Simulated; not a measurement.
# CH6FNOTi: a spread of methods and bases

How do the results and run time of CH6FNOTi respond when the settings are drawn wide?

Computed with an electronic-structure code, Gaussian basis. Level: the settings change from run to run.

### 1 The geometry

An earlier PBE0-D4 in a triple-zeta def2 set relaxation fixed the geometry.

SMILES `[CH3][Ti]([NH2])([OH])[F]`, 11 atoms, charge 0, spin multiplicity 1.

Atoms are counted from 1 here; the program's logs count them from 0.

Bond lengths: C1–Ti2 2.068 Å, C1–H6 1.094 Å, C1–H7 1.095 Å, C1–H8 1.093 Å, Ti2–N3 1.871 Å, Ti2–O4 1.782 Å, Ti2–F5 1.769 Å, N3–H9 1.010 Å, N3–H10 1.011 Å, O4–H11 0.956 Å. Angles: Ti2–C1–H6 110.0°, Ti2–C1–H7 108.6°, Ti2–C1–H8 110.7°, H6–C1–H7 109.1°, H6–C1–H8 109.1°, H7–C1–H8 109.2°, C1–Ti2–N3 105.2°, C1–Ti2–O4 105.5°, C1–Ti2–F5 104.5°, N3–Ti2–O4 109.8°, N3–Ti2–F5 111.8°, O4–Ti2–F5 118.8°, Ti2–N3–H9 125.1°, Ti2–N3–H10 124.5°, H9–N3–H10 110.4°, Ti2–O4–H11 144.7°.

Geometry (Å):

```mol
CH6FNOTi
  3D, bonds by distance, orders not assigned

 11 10  0  0  0  0  0  0  0  0999 V2000
   -0.0975    1.5759   -0.0619 C   0  0
   -0.0329   -0.4189    0.4801 Ti  0  0
    1.1076   -1.2276   -0.7628 N   0  0
   -1.6927   -1.0275    0.2599 O   0  0
    0.6645   -0.4149    2.1053 F   0  0
    0.9067    2.0076   -0.0211 H   0  0
   -0.7456    2.1077    0.6428 H   0  0
   -0.4953    1.6892   -1.0730 H   0  0
    0.8060   -1.7538   -1.5708 H   0  0
    2.1156   -1.2438   -0.6886 H   0  0
   -2.4708   -1.3509    0.7107 H   0  0
  1  2  8  0
  2  3  8  0
  2  4  8  0
  2  5  8  0
  1  6  8  0
  1  7  8  0
  1  8  8  0
  3  9  8  0
  3 10  8  0
  4 11  8  0
M  END
```

### 2 PBEsol/6-31G*

Set apart from the defaults: atoms shaken by 0.08 Å, a grid of angular degree 47, D4 dispersion, high accuracy.

in.yaml reads:

```yaml
crystal:
  periodic: [false, false, false]
  atoms:
    - {symbol: C, position_ang: [-0.149969, 1.495883, -0.018882]}
    - {symbol: Ti, position_ang: [-0.111309, -0.464239, 0.412207]}
    - {symbol: N, position_ang: [1.158486, -1.291446, -0.792427]}
    - {symbol: O, position_ang: [-1.651976, -1.011897, 0.265531]}
    - {symbol: F, position_ang: [0.641381, -0.399810, 2.041720]}
    - {symbol: H, position_ang: [0.914891, 2.089572, -0.017488]}
    - {symbol: H, position_ang: [-0.782307, 2.102868, 0.707653]}
    - {symbol: H, position_ang: [-0.475968, 1.784313, -1.014463]}
    - {symbol: H, position_ang: [0.841337, -1.677945, -1.658874]}
    - {symbol: H, position_ang: [2.044475, -1.198371, -0.705560]}
    - {symbol: H, position_ang: [-2.445663, -1.323198, 0.640120]}
basis:
  gaussian: {orbitals: "6-31G*", final_grid: {core_spheres: 20, valence_spheres: 16, degree: 47}}
hamiltonian: {xc: {name: PBEsol}, dispersion: d4}
accuracy: high
output: {forces: true}
```

Launch:

```sh
$ dft run in.yaml --threads 2 --pin off --events-out ev --progress --plain --max-ram 22528MiB --backend cpu
```

Log:

```text
Functional definition: PBEsol
  name "PBEsol"
  cite "Perdew et al., Phys. Rev. Lett. 100, 136406 (2008) doi:10.1103/PhysRevLett.100.136406"
  cite "Perdew, Burke & Ernzerhof, Phys. Rev. Lett. 77, 3865 (1996) doi:10.1103/PhysRevLett.77.3865"
  parent pbesol
  exchange = pbesol_x
  correlation = pbesol_c
2493 factors; integrals over basis functions are off by at most 4.3e-9 eV
mean field evaluation 1: about -30418.0641 eV, gradient 1.1e2 eV
mean field evaluation 2: about -30056.4232 eV, gradient 4.5e2 eV
mean field evaluation 4: about -30433.6439 eV, gradient 6.0e1 eV
mean field evaluation 8: about -30440.1818 eV, gradient 7.5e-1 eV
mean field evaluation 16: about -30440.1797 eV, gradient 4.6e-4 eV
mean field -30440.17966234 eV, -1118.6559694963 hartree, gradient 1.4e-8 eV, S^2 0.000000; 0 other end points of the search recorded, 0 dependent functions left out
the calculation of the forces begins
reference -30440.17966971 eV, -1118.6559697668 hartree; 29, 29 occupied and 79, 79 virtual orbitals, 2493 factors
Total energy: -30440.25375482 eV, -1118.6586923446 hartree
Atom 0 at    -0.149969     1.495883    -0.018882 Å, force     1.886295     2.996673     0.378643 eV/Å
Atom 1 at    -0.111309    -0.464239     0.412207 Å, force     6.617112     0.842105     1.509889 eV/Å
Atom 2 at     1.158486    -1.291446    -0.792427 Å, force    -9.301419     0.116291     0.621217 eV/Å
Atom 3 at    -1.651976    -1.011897     0.265531 Å, force    -2.635391    -0.903650    -1.437769 eV/Å
Atom 4 at     0.641381    -0.399810     2.041720 Å, force    -0.657233    -0.211107    -0.917444 eV/Å
Atom 5 at     0.914891     2.089572    -0.017488 Å, force    -1.829571    -1.558617     0.374752 eV/Å
Atom 6 at    -0.782307     2.102868     0.707653 Å, force     0.319876    -0.576370    -0.401006 eV/Å
Atom 7 at    -0.475968     1.784313    -1.014463 Å, force    -0.637114    -0.107992    -0.753955 eV/Å
Atom 8 at     0.841337    -1.677945    -1.658874 Å, force     0.007603    -0.525830    -0.908760 eV/Å
Atom 9 at     2.044475    -1.198371    -0.705560 Å, force     8.399153     0.765888     0.627751 eV/Å
Atom 10 at    -2.445663    -1.323198     0.640120 Å, force    -2.169310    -0.837393     0.906683 eV/Å
Dipole moment:    -0.388790    -0.268963    -0.254625 e Å
```

Wall time 7.5 s (2 threads of AMD EPYC 7R13, shared host); peak memory 0.52 GiB.

Largest force 9.323 eV/Å, dipole 2.58 D.

### 3 r2SCAN0/6-31G

Set apart from the defaults: D4 dispersion, high accuracy.

in.yaml reads:

```yaml
crystal:
  periodic: [false, false, false]
  atoms:
    - {symbol: C, position_ang: [-0.097458, 1.575866, -0.061871]}
    - {symbol: Ti, position_ang: [-0.032879, -0.418936, 0.480056]}
    - {symbol: N, position_ang: [1.107580, -1.227630, -0.762819]}
    - {symbol: O, position_ang: [-1.692683, -1.027500, 0.259940]}
    - {symbol: F, position_ang: [0.664519, -0.414862, 2.105280]}
    - {symbol: H, position_ang: [0.906651, 2.007570, -0.021140]}
    - {symbol: H, position_ang: [-0.745629, 2.107714, 0.642849]}
    - {symbol: H, position_ang: [-0.495304, 1.689216, -1.073036]}
    - {symbol: H, position_ang: [0.805968, -1.753816, -1.570750]}
    - {symbol: H, position_ang: [2.115586, -1.243847, -0.688581]}
    - {symbol: H, position_ang: [-2.470850, -1.350875, 0.710675]}
basis:
  gaussian: {orbitals: 6-31G}
hamiltonian: {xc: {name: r2SCAN0}, dispersion: d4}
accuracy: high
output: {forces: true}
```

Same command.

Log:

```text
Functional definition: r2SCAN0
  name "r2SCAN0"
  cite "Bursch, Neugebauer, Ehlert & Grimme, J. Chem. Phys. 156, 134105 (2022) doi:10.1063/5.0086040"
  cite "Furness, Kaplan, Ning, Perdew & Sun, J. Phys. Chem. Lett. 11, 8208 (2020) doi:10.1021/acs.jpclett.0c02405"
  cite "Furness, Kaplan, Ning, Perdew & Sun, J. Phys. Chem. Lett. 11, 9248 (2020) doi:10.1021/acs.jpclett.0c03077"
  parent r2scan
  parameter a = 0.25
  parameter k0 = 0.174
  parameter k1 = 0.065
  parameter a1 = 4.9479
  exchange = (1 - a)*r2scan_x(k0 = k0, k1 = k1, a1 = a1) + a*exact_x
  correlation = r2scan_c
2007 factors; integrals over basis functions are off by at most 3.9e-9 eV
mean field evaluation 1: about -30481.6061 eV, gradient 9.1e1 eV
mean field evaluation 2: about -30196.1453 eV, gradient 4.2e2 eV
mean field evaluation 4: about -30497.9353 eV, gradient 1.9e1 eV
mean field evaluation 8: about -30498.9296 eV, gradient 1.8e0 eV
mean field evaluation 16: about -30498.9369 eV, gradient 4.7e-4 eV
mean field -30498.93693182 eV, -1120.8152593226 hartree, gradient 4.7e-8 eV, S^2 0.000000; 0 other end points of the search recorded, 0 dependent functions left out
the calculation of the forces begins
reference -30498.93693373 eV, -1120.8152593925 hartree; 29, 29 occupied and 48, 48 virtual orbitals, 2007 factors
Total energy: -30498.99973303 eV, -1120.8175672242 hartree
Atom 0 at    -0.097458     1.575866    -0.061871 Å, force     0.022018    -0.088105     0.064363 eV/Å
Atom 1 at    -0.032879    -0.418936     0.480056 Å, force    -0.066039     0.095911    -0.926405 eV/Å
Atom 2 at     1.107580    -1.227630    -0.762819 Å, force    -0.027885    -0.034106     0.161065 eV/Å
Atom 3 at    -1.692683    -1.027500     0.259940 Å, force     0.296234     0.076785     0.333770 eV/Å
Atom 4 at     0.664519    -0.414862     2.105280 Å, force     0.152000    -0.014461     0.404867 eV/Å
Atom 5 at     0.906651     2.007570    -0.021140 Å, force    -0.003354    -0.017996     0.000029 eV/Å
Atom 6 at    -0.745629     2.107714     0.642849 Å, force    -0.003876    -0.003473    -0.000907 eV/Å
Atom 7 at    -0.495304     1.689216    -1.073036 Å, force     0.005868    -0.042454     0.027108 eV/Å
Atom 8 at     0.805968    -1.753816    -1.570750 Å, force    -0.133301     0.038640    -0.007115 eV/Å
Atom 9 at     2.115586    -1.243847    -0.688581 Å, force     0.047722     0.086442     0.069527 eV/Å
Atom 10 at    -2.470850    -1.350875     0.710675 Å, force    -0.289387    -0.097182    -0.126302 eV/Å
Dipole moment:    -0.138740    -0.291697    -0.227257 e Å
```

It took 15 s on 2 threads of AMD EPYC 7R13, shared host; peak memory 0.52 GiB.

Largest force 0.934 eV/Å, dipole 1.90 D.

### 4 revPBE/ANO-RCC-VTZP

This run has D3(BJ) with three-body dispersion.

in.yaml: that of step 3 with these lines changed.

```diff
@@ -15,5 +15,4 @@
 basis:
-  gaussian: {orbitals: 6-31G}
-hamiltonian: {xc: {name: r2SCAN0}, dispersion: d4}
-accuracy: high
+  gaussian: {orbitals: ANO-RCC-VTZP}
+hamiltonian: {xc: {name: revPBE}, dispersion: d3bjatm}
 output: {forces: true}
```

Same command.

Log:

```text
Functional definition: revPBE
  name "revPBE"
  cite "Zhang & Yang, Phys. Rev. Lett. 80, 890 (1998) doi:10.1103/PhysRevLett.80.890"
  cite "Perdew, Burke & Ernzerhof, Phys. Rev. Lett. 77, 3865 (1996) doi:10.1103/PhysRevLett.77.3865"
  parameter kappa = 1.245
  parameter beta = 0.06672455060314922
  exchange = pbe_x(kappa = kappa, mu = beta*pi^2/3)
  correlation = pbe_c(beta = beta)
1742 factors; their error is unknown
mean field evaluation 1: about -30605.8292 eV, gradient 1.2e2 eV
mean field evaluation 2: about -30175.5969 eV, gradient 5.2e2 eV
mean field evaluation 4: about -30608.7516 eV, gradient 1.2e2 eV
mean field evaluation 8: about -30632.0370 eV, gradient 3.7e0 eV
mean field evaluation 16: about -30632.0342 eV, gradient 2.3e-2 eV
mean field -30632.03419397 eV, -1125.7064934898 hartree, gradient 3.8e-5 eV, S^2 0.000000; 0 other end points of the search recorded, 0 dependent functions left out
the calculation of the forces begins
reference -30632.03429550 eV, -1125.7064972211 hartree; 29, 29 occupied and 234, 234 virtual orbitals, 1742 factors
Total energy: -30632.53309371 eV, -1125.7248277171 hartree
Relativity: scalar
Atom 0 at    -0.097458     1.575866    -0.061871 Å, force     0.001181     0.106854    -0.052388 eV/Å
Atom 1 at    -0.032879    -0.418936     0.480056 Å, force     0.023285     0.116388     0.079688 eV/Å
Atom 2 at     1.107580    -1.227630    -0.762819 Å, force     0.067024    -0.041036    -0.118112 eV/Å
Atom 3 at    -1.692683    -1.027500     0.259940 Å, force    -0.264528    -0.073352    -0.361586 eV/Å
Atom 4 at     0.664519    -0.414862     2.105280 Å, force     0.256022    -0.002418     0.573308 eV/Å
Atom 5 at     0.906651     2.007570    -0.021140 Å, force     0.205713     0.104232     0.001780 eV/Å
Atom 6 at    -0.745629     2.107714     0.642849 Å, force    -0.135937     0.122019     0.141505 eV/Å
Atom 7 at    -0.495304     1.689216    -1.073036 Å, force    -0.081911     0.047829    -0.212207 eV/Å
Atom 8 at     0.805968    -1.753816    -1.570750 Å, force    -0.067161    -0.197781    -0.296091 eV/Å
Atom 9 at     2.115586    -1.243847    -0.688581 Å, force     0.363459    -0.023900    -0.000753 eV/Å
Atom 10 at    -2.470850    -1.350875     0.710675 Å, force    -0.367148    -0.158835     0.244855 eV/Å
Dipole moment:    -0.120563    -0.279917    -0.219882 e Å
```

It took 14 s on 2 threads of AMD EPYC 7R13, shared host; peak memory 0.6 GiB.

Largest force 0.628 eV/Å, dipole 1.81 D.

### 5 PBE0-DH/aug-cc-pVDZ

This run has unrestricted orbitals, a grid of angular degree 11, finite nuclei, high accuracy, the search for lower states set to light.

in.yaml: that of step 4 with these lines changed.

```diff
@@ -15,4 +15,6 @@
 basis:
-  gaussian: {orbitals: ANO-RCC-VTZP}
-hamiltonian: {xc: {name: revPBE}, dispersion: d3bjatm}
-output: {forces: true}
+  gaussian: {orbitals: aug-cc-pVDZ, final_grid: {core_spheres: 5, valence_spheres: 4, degree: 11}, nuclear_model: gaussian}
+magnetization: {spin_polarized: true, initial_magnetization: 0}
+hamiltonian: {xc: {name: PBE0-DH}}
+accuracy: high
+scf: {lower_state_search: light}
```

Launched as before.

Log:

```text
Functional definition: PBE0-DH
  name "PBE0-DH"
  cite "Brémond & Adamo, J. Chem. Phys. 135, 024106 (2011) doi:10.1063/1.3604569"
  cite "Perdew, Burke & Ernzerhof, Phys. Rev. Lett. 77, 3865 (1996) doi:10.1103/PhysRevLett.77.3865"
  parameter a = 1/2
  parameter c = 1/8
  exchange = (1 - a)*pbe_x + a*exact_x
  correlation = (1 - c)*pbe_c + c*(mp2_os + mp2_ss)
4087 factors; integrals over basis functions are off by at most 3.5e-9 eV
mean field evaluation 1: about -30474.4777 eV, gradient 6.4e1 eV
mean field evaluation 2: about -30474.5050 eV, gradient 6.4e1 eV
mean field evaluation 4: about -30487.0867 eV, gradient 2.7e1 eV
mean field evaluation 8: about -30490.0712 eV, gradient 5.2e-1 eV
mean field evaluation 16: about -30490.0728 eV, gradient 1.3e-3 eV
mean field evaluation 32: about -30490.0728 eV, gradient 1.7e-8 eV
mean field evaluation 64: about -30489.8259 eV, gradient 4.1e0 eV
mean field -30490.07280149 eV, -1120.4895085410 hartree, gradient 1.7e-8 eV, S^2 0.000000; 1 other end points of the search recorded, 0 dependent functions left out
9 core orbitals not correlated: weight in the atoms' cores, before any rotation towards them, 1.000 or more for the frozen orbitals, at most 0.000 for the correlated occupied ones
reference -30490.07280849 eV, -1120.4895087983 hartree; 20, 20 occupied and 176, 176 virtual orbitals, 4087 factors
second order -39.51085478 eV of doubles, -0.00000000 eV of singles
Total energy: -30495.01166534 eV, -1120.6710084398 hartree
```

Run time: 43 s. Hardware: 2 threads of AMD EPYC 7R13, shared host; peak memory 1.8 GiB.

⟨S²⟩ 0.000.

### 6 RPA/def2-TZVPP

Options: coordinates scaled by 1.25.

in.yaml reads:

```yaml
crystal:
  periodic: [false, false, false]
  atoms:
    - {symbol: C, position_ang: [-0.121822, 1.969833, -0.077339]}
    - {symbol: Ti, position_ang: [-0.041099, -0.523670, 0.600070]}
    - {symbol: N, position_ang: [1.384475, -1.534538, -0.953524]}
    - {symbol: O, position_ang: [-2.115854, -1.284375, 0.324925]}
    - {symbol: F, position_ang: [0.830649, -0.518577, 2.631600]}
    - {symbol: H, position_ang: [1.133314, 2.509463, -0.026425]}
    - {symbol: H, position_ang: [-0.932037, 2.634642, 0.803561]}
    - {symbol: H, position_ang: [-0.619130, 2.111520, -1.341295]}
    - {symbol: H, position_ang: [1.007460, -2.192270, -1.963438]}
    - {symbol: H, position_ang: [2.644483, -1.554809, -0.860726]}
    - {symbol: H, position_ang: [-3.088562, -1.688594, 0.888344]}
basis:
  gaussian: {orbitals: def2-TZVPP}
hamiltonian: {xc: {name: HSE06}}
correlation: {method: rpa}
```

Launch:

```sh
$ dft run in.yaml --threads 2 --pin off --events-out ev --progress --plain --max-ram 22528MiB --backend cuda --devices 0, --max-vram 18GiB
```

Log:

```text
Functional definition: HSE06
  name "HSE06"
  cite "Heyd, Scuseria & Ernzerhof, J. Chem. Phys. 118, 8207 (2003) doi:10.1063/1.1564060"
  cite "Krukau, Vydrov, Izmaylov & Scuseria, J. Chem. Phys. 125, 224106 (2006) doi:10.1063/1.2404663"
  cite "Heyd & Scuseria, J. Chem. Phys. 120, 7274 (2004) doi:10.1063/1.1668634"
  cite "Ernzerhof & Perdew, J. Chem. Phys. 109, 3313 (1998) doi:10.1063/1.476928"
  cite "Perdew, Burke & Ernzerhof, Phys. Rev. Lett. 77, 3865 (1996) doi:10.1103/PhysRevLett.77.3865"
  parent pbe
  parameter a = 0.25
  parameter omega = 0.11/bohr
  # The whole range is PBE's own exchange, as in plane waves. The composition of these papers is wPBEh.
  exchange = pbe_x - a*pbe_x_sr(omega) + a*exact_x_sr(omega)
  correlation = pbe_c
1670 factors; integrals over basis functions are off by at most 1.2e-3 eV
137 factors; integrals over basis functions are off by at most 4.1e-7 eV
mean field evaluation 1: about -30458.9036 eV, gradient 1.1e2 eV
mean field evaluation 2: about -30458.9414 eV, gradient 1.1e2 eV
mean field evaluation 4: about -30225.5069 eV, gradient 4.0e2 eV
mean field evaluation 8: about -30487.0939 eV, gradient 2.0e0 eV
mean field evaluation 16: about -30487.1166 eV, gradient 2.6e-6 eV
mean field evaluation 32: about -30425.9778 eV, gradient 1.2e2 eV
mean field -30487.11656816 eV, -1120.3808689700 hartree, gradient 2.6e-6 eV, S^2 0.000000; 0 other end points of the search recorded, 0 dependent functions left out; unrestricted orbitals would lower it
mean field evaluation 64: about -30434.1567 eV, gradient 2.5e-1 eV
unrestricted determinant -30434.16130713 eV, -1118.4347990217 hartree, S^2 1.8269
9 core orbitals not correlated: weight in the atoms' cores, before any rotation towards them, 1.000 or more for the frozen orbitals, at most 0.000 for the correlated occupied ones
reference -30429.04486330 eV, -1118.2467731789 hartree; 20, 20 occupied and 243, 243 virtual orbitals, 1670 factors
Total energy: -30484.35309532 eV, -1120.2793132163 hartree
```

It took 5.5 s on 1 × H100 (card shared with other runs) with 2 threads of AMD EPYC 7R13, shared host; peak host memory 1.2 GiB.

### 7 RPBE/def2-TZVPP

This run has a point charge of -1.00 e beside it, D4 dispersion.

in.yaml reads:

```yaml
crystal:
  periodic: [false, false, false]
  atoms:
    - {symbol: C, position_ang: [-0.097458, 1.575866, -0.061871]}
    - {symbol: Ti, position_ang: [-0.032879, -0.418936, 0.480056]}
    - {symbol: N, position_ang: [1.107580, -1.227630, -0.762819]}
    - {symbol: O, position_ang: [-1.692683, -1.027500, 0.259940]}
    - {symbol: F, position_ang: [0.664519, -0.414862, 2.105280]}
    - {symbol: H, position_ang: [0.906651, 2.007570, -0.021140]}
    - {symbol: H, position_ang: [-0.745629, 2.107714, 0.642849]}
    - {symbol: H, position_ang: [-0.495304, 1.689216, -1.073036]}
    - {symbol: H, position_ang: [0.805968, -1.753816, -1.570750]}
    - {symbol: H, position_ang: [2.115586, -1.243847, -0.688581]}
    - {symbol: H, position_ang: [-2.470850, -1.350875, 0.710675]}
basis:
  gaussian: {orbitals: def2-TZVPP, point_charges: [{charge: -1.00, position_ang: [5.855, -0.236, -0.478]}]}
hamiltonian: {xc: {name: RPBE}, dispersion: d4}
output: {forces: true}
```

Launched as before.

Log:

```text
Functional definition: RPBE
  name "RPBE"
  cite "Hammer, Hansen & Nørskov, Phys. Rev. B 59, 7413 (1999) doi:10.1103/PhysRevB.59.7413"
  cite "Perdew, Burke & Ernzerhof, Phys. Rev. Lett. 77, 3865 (1996) doi:10.1103/PhysRevLett.77.3865"
  parameter kappa = 0.804
  parameter beta = 0.06672455060314922
  exchange = rpbe_x(kappa = kappa, mu = beta*pi^2/3)
  correlation = pbe_c(beta = beta)
1428 factors; their error is unknown
mean field evaluation 1: about -30485.4162 eV, gradient 1.2e2 eV
mean field evaluation 2: about -30087.4391 eV, gradient 5.1e2 eV
mean field evaluation 4: about -30488.1792 eV, gradient 1.2e2 eV
mean field evaluation 8: about -30510.6166 eV, gradient 3.4e0 eV
mean field evaluation 16: about -30510.6278 eV, gradient 2.3e-2 eV
mean field -30510.62780643 eV, -1121.2448910401 hartree, gradient 1.2e-5 eV, S^2 0.000000; 0 other end points of the search recorded, 0 dependent functions left out
the calculation of the forces begins
reference -30510.62786159 eV, -1121.2448930672 hartree; 29, 29 occupied and 243, 243 virtual orbitals, 1428 factors
Total energy: -30511.32445000 eV, -1121.2704922191 hartree
Atom 0 at    -0.097458     1.575866    -0.061871 Å, force    -0.014916     0.175396    -0.074431 eV/Å
Atom 1 at    -0.032879    -0.418936     0.480056 Å, force     0.752889     0.048534    -0.130882 eV/Å
Atom 2 at     1.107580    -1.227630    -0.762819 Å, force    -0.283794     0.028483     0.031017 eV/Å
Atom 3 at    -1.692683    -1.027500     0.259940 Å, force    -0.679157    -0.204700    -0.384398 eV/Å
Atom 4 at     0.664519    -0.414862     2.105280 Å, force     0.160820    -0.001516     0.686902 eV/Å
Atom 5 at     0.906651     2.007570    -0.021140 Å, force     0.221741     0.048993    -0.003599 eV/Å
Atom 6 at    -0.745629     2.107714     0.642849 Å, force    -0.179128     0.145878     0.172660 eV/Å
Atom 7 at    -0.495304     1.689216    -1.073036 Å, force    -0.090403     0.047550    -0.240966 eV/Å
Atom 8 at     0.805968    -1.753816    -1.570750 Å, force    -0.058284    -0.180210    -0.294805 eV/Å
Atom 9 at     2.115586    -1.243847    -0.688581 Å, force     0.579144     0.077024     0.033829 eV/Å
Atom 10 at    -2.470850    -1.350875     0.710675 Å, force    -0.298926    -0.139887     0.230821 eV/Å
Dipole moment:     0.132147    -0.315592    -0.257806 e Å
```

Wall time 2.3 s (1 × H100 (card shared with other runs) with 2 threads of AMD EPYC 7R13, shared host); peak host memory 0.85 GiB.

Largest force 0.807 eV/Å, dipole 2.06 D.

### 8 BHLYP/pcseg-2

Options: D3(BJ) dispersion.

in.yaml: that of step 7 with these lines changed.

```diff
@@ -15,4 +15,3 @@
 basis:
-  gaussian: {orbitals: def2-TZVPP, point_charges: [{charge: -1.00, position_ang: [5.855, -0.236, -0.478]}]}
-hamiltonian: {xc: {name: RPBE}, dispersion: d4}
-output: {forces: true}
+  gaussian: {orbitals: pcseg-2}
+hamiltonian: {xc: {name: BHLYP}, dispersion: d3bj}
```

Launch:

```sh
$ dft run in.yaml --threads 2 --pin off --events-out ev --progress --plain --max-ram 22528MiB --backend cpu
```

Log:

```text
Functional definition: BHLYP
  name "BHLYP"
  cite "Becke, J. Chem. Phys. 98, 1372 (1993) doi:10.1063/1.464304"
  cite "Becke, Phys. Rev. A 38, 3098 (1988) doi:10.1103/PhysRevA.38.3098"
  cite "Lee, Yang & Parr, Phys. Rev. B 37, 785 (1988) doi:10.1103/PhysRevB.37.785"
  parameter a = 0.5
  exchange = (1 - a)*b88_x + a*exact_x
  correlation = lyp_c
1578 factors; their error is unknown
mean field evaluation 1: about -30489.4963 eV, gradient 9.7e1 eV
mean field evaluation 2: about -30385.1239 eV, gradient 2.9e2 eV
mean field evaluation 4: about -30506.5408 eV, gradient 1.2e1 eV
mean field evaluation 8: about -30506.8498 eV, gradient 2.3e-1 eV
mean field evaluation 16: about -30507.0819 eV, gradient 3.1e-4 eV
mean field -30507.08189768 eV, -1121.1145812968 hartree, gradient 4.0e-5 eV, S^2 0.000000; 0 other end points of the search recorded, 0 dependent functions left out
reference -30507.08209309 eV, -1121.1145884782 hartree; 29, 29 occupied and 231, 231 virtual orbitals, 1578 factors
Total energy: -30507.39472198 eV, -1121.1260773778 hartree
```

Run time: 5.5 s. Hardware: 2 threads of AMD EPYC 7R13, shared host; peak memory 0.6 GiB.

(Continued in part 2 of 2.)
